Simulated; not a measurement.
# Sb: response to strain

Sb is deformed so: equal xx and yy strain of -2 %. What stress and forces result, by LAPW, PAW and all-electron datasets made for the crystal?

Method: DFT PBEsol, scalar-relativistic.

## Step 1: The starting structure

Symmetry: P6_3/mmc, No. 194, hexagonal system. Conventional cell: a = 3.369 Å, b = 3.369 Å, c = 5.330 Å, α = 90.00°, β = 90.00°, γ = 120.00°. Sb (site symmetry -6m2) has 12 Sb at 3.30 to 3.37 Å as nearest neighbours.

As a file:

```xyz
2
Lattice="3.3690 0.0000 0.0000 -1.6845 2.9176 0.0000 0.0000 0.0000 5.3300" Properties=species:S:1:pos:R:3 pbc="T T T"
Sb    0.0000    1.9451    1.3325
Sb    1.6845    0.9725    3.9975
```

Atoms are numbered in the order of the input: Sb1, Sb2.

## Step 2: The deformed structure

Space group P6_3/mmc before, P6_3/mmc after.

## Step 3: Full-potential LAPW

Input file input.yaml:

```yaml
crystal:
  lattice:
    - [3.3016201759, 0.0, 0.0]
    - [-1.650810088, 2.859286946, 0.0]
    - [0.0, 0.0, 5.33]
  atoms:
    - { symbol: Sb, position: [0.3333333333, 0.6666666667, 0.25] }
    - { symbol: Sb, position: [0.6666666667, 0.3333333333, 0.75] }
kpoints:
  mp_grid: { grid: [12, 12, 7] }
  band_path:
    path:
      - [0.0, 0.0, 0.0]
      - [0.5, 0.0, 0.0]
      - [0.3333333333, 0.3333333333, 0.0]
      - [0.0, 0.0, 0.0]
      - [0.0, 0.0, 0.5]
      - [0.5, 0.0, 0.5]
      - [0.3333333333, 0.3333333333, 0.5]
      - [0.0, 0.0, 0.5]
      - [0.5, 0.0, 0.5]
    npoints: 5
scf:
  occupations: { method: fermi_dirac, width: 0.05 }
hamiltonian:
  xc: pbesol
  pseudopotentials: { kind: all_electron, lapw: { basis_error: 0.0005 } }
output:
  forces: true
  stress: true
  eigenvalues: true
```

Started as:

```console
$ dft run input.yaml --threads 1 --pin off --max-ram 3072MiB --backend cpu --events-out ev --progress --plain --runs-dir out
```

What it wrote (excerpt; [...] marks lines left out):

```text
LAPW: plane waves up to 6.899 Å⁻¹, error target 5.0e-4 eV per atom; small_component_spin mean_spin; Sb in spheres of 1.638 Å, 23 of its electrons in bands, Dirac shells []
[...]
Pseudopotentials: kind: all_electron
Pseudopotential: Sb, LAPW, valence charge 23, Koelling and Harmon's equation, gaussian nucleus
Functional definition: PBEsol
[...]
Crystal: 2 atoms, lattice volume = 50.317 Å³
Basis set: ecut = 181.3607570654515 eV, 287 PW (Γ), exchange–correlation at level 2
Bands: 28, of which v1, the nominal top of the filled ones, is band 23 counted from 1 (22 counted from 0)
Symmetry: 24 space group operations
Space group: P63/mmc (ITA 194), of the structure as read, at distance tolerance 3.7e-5 Å
k-points: 76 of 1008
[...]
SCF iter   1: F=—  HF=-352583.175336 eV  |F-HF|=—  |Δ(HF+E_count)|=         —  Δρ=4.58e-3  dr2=6.03e-3  ethr=1.30e-5  ⟨swp⟩=3.8  Hψ=15235  notcnv=0
[...]
SCF iter   7: F=-352583.155133 eV  HF=-352583.155133 eV  |F-HF|=1.98e-9  |Δ(HF+E_count)|=   6.49e-8  Δρ=8.30e-6  dr2=4.49e-8  ethr=1.22e-9  ⟨swp⟩=2.0  Hψ=6323  notcnv=0
[...]
NSCF: frozen V_eff on 41 k-points
SCF converged after 7 iterations
Free energy (F): -352583.155133 eV
[...]
E sigma→0 (E₀):  -352583.149082 eV
Entropy (-TS):   -0.012102 eV (-6.051 meV/atom)
Fermi energy:    15.838603 eV
[...]
--- Forces (eV/Å), atoms counted from 1 ---
  atom   1  Sb    -0.00000000    -0.00000000     0.00000000
  atom   2  Sb     0.00000000     0.00000000    -0.00000000
[...]
--- Stress (GPa, compression-positive) ---
        3.136643      -0.000000      -0.000000
       -0.000000       3.136643      -0.000000
       -0.000000      -0.000000       2.123023
  P = ⅓ Tr σ = 2.7988 GPa (27.988 kbar)
--- Band table (eV; the first three rows and the last of 76) ---
[...]
```

Wall time 21 s (1 thread of Arm Neoverse V1, shared host); peak memory 0.36 GiB.

Read from it: pressure 2.80 GPa; no gap.

## Step 4: PAW with frozen cores

Input file input.yaml:

```yaml
crystal:
  lattice:
    - [3.3016201759, 0.0, 0.0]
    - [-1.650810088, 2.859286946, 0.0]
    - [0.0, 0.0, 5.33]
  atoms:
    - { symbol: Sb, position: [0.3333333333, 0.6666666667, 0.25] }
    - { symbol: Sb, position: [0.6666666667, 0.3333333333, 0.75] }
kpoints:
  mp_grid: { grid: [12, 12, 7] }
scf:
  occupations: { method: fermi_dirac, width: 0.05 }
hamiltonian:
  xc: pbesol
  pseudopotentials: { kind: paw }
output:
  forces: true
  stress: true
  eigenvalues: true
  efg: { contact_densities: true }
```

Started as:

```console
$ dft run input.yaml --threads 1 --pin off --max-ram 3072MiB --backend cpu --events-out ev --progress --plain --runs-dir out
```

What it wrote (excerpt; [...] marks lines left out):

```text
Sb: output.efg is read without spin–orbit coupling, which moves field gradients at and beside such atoms by some per cent and up to a factor of two; PAW files take it under magnetization.noncollinear and magnetization.spin_orbit
[...]
Pseudopotentials: kind: paw
Pseudopotential: Sb, paw, valence charge 15, recommended cutoff 420 eV (normal)
Functional definition: PBEsol
[...]
Crystal: 2 atoms, lattice volume = 50.317 Å³
Basis set: ecut = 420 eV, 989 PW (Γ), exchange–correlation on 48×48×72 points (8 copies of the dense FFT grid, shifted against one another)
Bands: 19, of which v1, the nominal top of the filled ones, is band 15 counted from 1 (14 counted from 0)
Symmetry: 24 space group operations
Space group: P63/mmc (ITA 194), of the structure as read, at distance tolerance 3.7e-5 Å
k-points: 76 of 1008
[...]
  atom   1  Sb    -0.00000000    -0.00000000     0.00000000
  atom   2  Sb     0.00000000     0.00000000     0.00000000
[...]
--- Stress (GPa, compression-positive) ---
        3.126395      -0.000000      -0.000000
       -0.000000       3.126395      -0.000000
       -0.000000      -0.000000       2.112565
  P = ⅓ Tr σ = 2.7885 GPa (27.885 kbar)
--- PAW observables at the nuclei: V_zz in 10²¹ V/m², potentials from the cell's mean, atoms counted from 1 ---
  atom   1  Sb V_zz =    +2.024600   η = 0.0000   by run symmetry: allowed
            electrostatic potential = -8412.819692 V   contact ρ = 1348218.186632 e/Å³
  atom   2  Sb V_zz =    +2.024600   η = 0.0000   by run symmetry: allowed
            electrostatic potential = -8412.819692 V   contact ρ = 1348218.186632 e/Å³
--- Band table (eV; the first three rows and the last of 76) ---
  k-point 0: bands = ["-16.6066", "-16.5988", "-16.5883", "-16.5883", "-16.5824", "-16.5824", "-16.5777", "-16.5777", "-16.5107", "-16.5107", "-0.8383", "3.4417", "6.4083", "16.4087", "16.4087", "18.2247", "18.2247", "18.7625", "20.6631"]
[...]
```

Wall time 4.8 s (1 thread of Arm Neoverse V1, shared host); peak memory 0.37 GiB.

In short: pressure 2.79 GPa; no gap; Vzz Sb1 2.02 (η = 0.00) (10²¹ V/m²).

## Step 5: Datasets made for this crystal

input.yaml: that of step 4 with these lines changed.

```diff
@@ -14,3 +14,3 @@
   xc: pbesol
-  pseudopotentials: { kind: paw }
+  pseudopotentials: { kind: all_electron, datasets: crystal }
 output:
```

Started as:

```console
$ dft run input.yaml --threads 1 --pin off --max-ram 3072MiB --backend cpu --events-out ev --progress --plain --runs-dir out
```

What it wrote (excerpt; [...] marks lines left out):

```text
[...]
Sb: output.efg is read without spin–orbit coupling, which moves field gradients at and beside such atoms by some per cent and up to a factor of two; PAW files take it under magnetization.noncollinear and magnetization.spin_orbit
[...]
Pseudopotentials: kind: all_electron
Pseudopotential: Sb, paw, valence charge 15, recommended cutoff 180 eV (normal), Koelling and Harmon's equation, gaussian nucleus
Functional definition: PBEsol
[...]
Crystal: 2 atoms, lattice volume = 50.317 Å³
Basis set: ecut = 180 eV, 287 PW (Γ), exchange–correlation on 30×30×48 points (8 copies of the dense FFT grid, shifted against one another)
Bands: 9, of which v1, the nominal top of the filled ones, is band 5 counted from 1 (4 counted from 0)
Symmetry: 24 space group operations
Space group: P63/mmc (ITA 194), of the structure as read, at distance tolerance 3.7e-5 Å
k-points: 76 of 1008
[...]
       -0.000000       3.137148      -0.000000
       -0.000000      -0.000000       2.124093
  P = ⅓ Tr σ = 2.7995 GPa (27.995 kbar)
  It holds what live shells' own plane waves past their cutoff add
--- PAW observables at the nuclei: V_zz in 10²¹ V/m², potentials from the cell's mean, atoms counted from 1 ---
  atom   1  Sb V_zz =    +2.027650   η = 0.0000   by run symmetry: allowed
            electrostatic potential = -8410.855879 V   contact ρ = 1348090.586981 e/Å³
  atom   2  Sb V_zz =    +2.027650   η = 0.0000   by run symmetry: allowed
            electrostatic potential = -8410.855879 V   contact ρ = 1348090.586981 e/Å³
--- Band table (eV; the first three rows and the last of 76) ---
  k-point 0: bands = ["2.3277", "6.6065", "9.5712", "19.5716", "19.5716", "21.3875", "21.3875", "21.9245", "23.8385"]
[...]
  guard bands above this table: 0 of the run's 9 bands, where the rule asks 2: the bands that hold charge and the lowest empty level above them stay in the table. A level can be missing at the table's top as with no guard band: raise scf.n_extra_bands
```

It took 5.9 s on 1 thread of Arm Neoverse V1, shared host; peak memory 0.39 GiB.

In short: pressure 2.80 GPa; no gap; Vzz Sb1 2.03 (η = 0.00) (10²¹ V/m²).

## Step 6: Side by side

Stress (GPa, compression positive):

```
          method    xx    yy    zz    yz    xz    xy
            LAPW  3.14  3.14  2.12  0.00  0.00  0.00
             PAW  3.13  3.13  2.11  0.00  0.00  0.00
crystal datasets  3.14  3.14  2.12  0.00  0.00  0.00
```

| method | pressure (GPa) | Vzz Sb1 (10²¹ V/m²) | SCF cycles, all passes |
| --- | --- | --- | --- |
| LAPW | 2.80 | – | 7 |
| PAW | 2.79 | 2.02 | 6 |
| crystal datasets | 2.80 | 2.03 | 6 |

## Step 7: Results

| quantity | value |
| --- | --- |
| pressure | LAPW 2.80, PAW 2.79, crystal datasets 2.80 GPa |
| largest shear or deviatoric stress (LAPW) | 0.68 GPa |

The largest part of the stress beyond the pressure is 0.68 GPa in size, in the zz component; the atoms are carried along and not relaxed. No run of the undeformed cell stands beside it, so the pressure holds what the given cell had before the change. PAW: stress within 0.01 GPa of LAPW. Crystal datasets: stress within 0.01 GPa of LAPW. Spin-orbit coupling is left out, though the cell holds Sb; in elements this heavy it can shift bands and gaps by tenths of an eV.
